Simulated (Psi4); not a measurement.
# PBE0/cc-pVTZ run of AsH3 (SMILES [AsH3])

What is the vertical ionisation energy of AsH3 at PBE0/cc-pVTZ? 

The calculation is run with Psi4 1.11.

1 further run of the same task is left out (set aside as unsound or not needed).

**What was measured.**

From NIST CCCBDB, for the gas: dipole moment 0.2 D.

The runs below are set against these values where they give the same quantity.

## 1. The molecule

The species is AsH3 (4 atoms), meant as a singlet with charge 0. As SMILES, `[AsH3]`. The shape is that of a PBE0-D4/def2-TZVP optimisation.

Bond lengths: As1–H2 1.522 Å, As1–H3 1.522 Å, As1–H4 1.522 Å. Angles: H2–As1–H3 92.0°, H2–As1–H4 92.0°, H3–As1–H4 92.0°.

## 2. The energy at PBE0/cc-pVTZ

Contents of ash3.dat:

```
memory 1600 MB

molecule m {
  0 1
  As    -0.215800     0.487600    -0.346000
  H      0.349900     0.630300     1.059400
  H     -1.068000    -0.705500     0.061100
  H      0.933900    -0.412500    -0.774500
  units angstrom
  symmetry c1
  no_reorient
  no_com
}

set {
  basis                cc-pVTZ
  puream               true
  e_convergence        1e-09
  d_convergence        1e-08
  scf_type             pk
  dft_radial_points    99
  dft_spherical_points 590
}

E, wfn = energy('pbe0', return_wfn=True)
oeprop(wfn, 'WIBERG_LOWDIN_INDICES', 'LOWDIN_CHARGES', 'QUADRUPOLE')
```

Command:

```bash
psi4 -n 1 ash3.dat ash3.out
```

ash3.out:

```text
[...]
  Running in c1 symmetry.
[...]
  Nuclear repulsion =   35.153177936618192
[...]
  Multiplicity = 1
[...]
  Nalpha       = 18
  Nbeta        = 18
[...]
    Number of basis functions: 85
[...]
   @RKS iter   1: -2236.37385943563822   -2.09804e+00   2.43256e-02 ADIIS/DIIS
[...]
   @RKS iter   9: -2237.42693926299489   -1.36424e-12   3.75731e-09 DIIS
[...]
    Orbital Energies [Eh]
    ---------------------
    Doubly Occupied:
       1A   -426.232478     2A    -53.983949     3A    -48.230263
       4A    -48.230263     5A    -48.229000     6A     -7.064569
       7A     -5.104482     8A     -5.104482     9A     -5.099907
      10A     -1.667584    11A     -1.667584    12A     -1.663945
      13A     -1.663945    14A     -1.661733    15A     -0.653223
      16A     -0.378004    17A     -0.378000    18A     -0.287925
[...]
  @RKS Final Energy: -2237.42693926299489
   => Energetics <=
    Nuclear Repulsion Energy =             35.1531779366181922
    One-Electron Energy =               -3186.3445845240662493
    Two-Electron Energy =                 977.0323984907315662
    DFT Exchange-Correlation Energy =     -63.2679311662781245
    Empirical Dispersion Energy =           0.0000000000000000
    VV10 Nonlocal Energy =                  0.0000000000000000
    Total Energy =                      -2237.4269392629944377
[...]
 Multipole Moments:
 ------------------------------------------------------------------------------------
     Multipole            Electronic (a.u.)      Nuclear  (a.u.)        Total (a.u.)
 ------------------------------------------------------------------------------------
 L = 1.  Multiply by 2.5417464519 to convert [e a0] to [Debye]
 Dipole X            :         13.1008962          -13.0496927            0.0512034
 Dipole Y            :        -29.6013281           29.4855857           -0.1157424
 Dipole Z            :         21.0051721          -20.9230477            0.0821244
 Magnitude           :                                                    0.1508725
 L = 2.  Multiply by 1.3450342976 to convert [e a0^2] to [Debye ang]
 Quadrupole XX       :        -27.9337593           13.1130263          -14.8207331
 Quadrupole XY       :         10.7665209          -10.2975669            0.4689540
[...]
```

It took 27 s on 1 thread of Intel Xeon Platinum 8259CL at 2.50GHz (Skylake/Cascade Lake), shared host; peak memory 1.7 GiB.

## 3. The doublet cation: energy and forces at UPBE0/cc-pVTZ

Contents of calc.dat:

```
memory 1600 mb

molecule m {
  1 2
  As    -0.215800     0.487600    -0.346000
  H      0.349900     0.630300     1.059400
  H     -1.068000    -0.705500     0.061100
  H      0.933900    -0.412500    -0.774500
  symmetry c1
}

set {
  basis cc-pVTZ
  reference uks
  puream true
  e_convergence 1e-09
  d_convergence 1e-08
  scf_type pk
  dft_radial_points 99
  dft_spherical_points 590
  maxiter 100
}

E, wfn = gradient("pbe0", return_wfn=True)
oeprop(wfn, "WIBERG_LOWDIN_INDICES", "MULLIKEN_CHARGES", "MAYER_INDICES")
print_variables()
```

Command:

```bash
psi4 -i calc.dat -o calc.out -n 1
```

calc.out (excerpt; [...] marks lines left out):

```text
[...]
  Running in c1 symmetry.
[...]
  Nuclear repulsion =   35.153177936618192
[...]
  Multiplicity = 2
[...]
  Nalpha       = 18
  Nbeta        = 17
[...]
    Number of basis functions: 85
[...]
   @UKS iter   1: -2236.25226562996841   -1.97645e+00   2.25256e-02 DIIS/ADIIS
[...]
   @UKS iter  10: -2237.04492190060910   -8.18545e-12   2.42212e-09 DIIS
[...]
   @S^2 Observed:                7.522236935E-01
[...]
  @UKS Final Energy: -2237.04492190060910
   => Energetics <=
    Nuclear Repulsion Energy =             35.1531779366181922
    One-Electron Energy =               -3174.5965490238731945
    Two-Electron Energy =                 965.4488851479111418
    DFT Exchange-Correlation Energy =     -63.0504359612655847
    Empirical Dispersion Energy =           0.0000000000000000
    VV10 Nonlocal Energy =                  0.0000000000000000
    Total Energy =                      -2237.0449219006090971
[...]
 Multipole Moments:
 ------------------------------------------------------------------------------------
     Multipole            Electronic (a.u.)      Nuclear  (a.u.)        Total (a.u.)
 ------------------------------------------------------------------------------------
 L = 1.  Multiply by 2.5417464519 to convert [e a0] to [Debye]
 Dipole X            :         -0.7845688            0.8719188            0.0873500
 Dipole Y            :          1.7728322           -1.9702011           -0.1973689
 Dipole Z            :         -1.2579419            1.3979791            0.1400372
 Magnitude           :                                                    0.2572838
[...]
  -Total Gradient:
     Atom            X                  Y                   Z
    ------   -----------------  -----------------  -----------------
       1       -0.020629782602     0.046592361506    -0.033057575051
       2        0.004283354699    -0.022915655886     0.002228482963
       3        0.017493320000    -0.010468243168     0.011524799311
       4       -0.001147177263    -0.013207900264     0.019303958038
[...]
  Mulliken Charges: (a.u.)
   Center  Symbol    Alpha    Beta     Spin     Total
       1    AS    16.62865 15.80467  0.82397  0.56668
       2     H     0.45712  0.39844  0.05867  0.14444
       3     H     0.45712  0.39845  0.05867  0.14444
       4     H     0.45712  0.39843  0.05869  0.14444
   Total alpha = 18.00000, Total beta = 17.00000, Total charge =  1.00000
[...]
```

Run time: 82 s. Hardware: 1 thread of Intel Xeon Platinum 8259CL at 2.50GHz (Skylake/Cascade Lake), shared host; peak memory 1.7 GiB.

## 4. Summary of results

Level: PBE0/cc-pVTZ.

| quantity | value |
| --- | --- |
| singlet AsH3: total energy | -2237.42694 Eh |
| singlet AsH3: dipole moment | 0.38 D |
| singlet AsH3: HOMO energy | -7.83 eV |
| singlet AsH3: LUMO energy | 0.57 eV |
| singlet AsH3: HOMO–LUMO gap | 8.40 eV |
| doublet cation: total energy | -2237.04492 Eh |
| doublet cation: HOMO energy (highest over α and β) | -16.97 eV |
| doublet cation: LUMO energy (lowest over α and β) | -12.93 eV |
| doublet cation: ⟨S²⟩ | 0.752 |
| doublet cation: largest force on an atom | 3.123 eV/Å |
| vertical ionisation energy (to the doublet cation) | 10.395 eV |

In words: The vertical ionisation energy comes to 10.40 eV (240 kcal/mol). −ε(HOMO) before ionisation, 7.83 eV, is 2.56 eV below this ionisation energy. At PBE0/cc-pVTZ: Experiment gives 0.20 D for the dipole moment (NIST CCCBDB), so the computed value is 0.18 D (92 %) too high. Mulliken charges (doublet cation) run from +0.14 on H2 to +0.57 on As1.
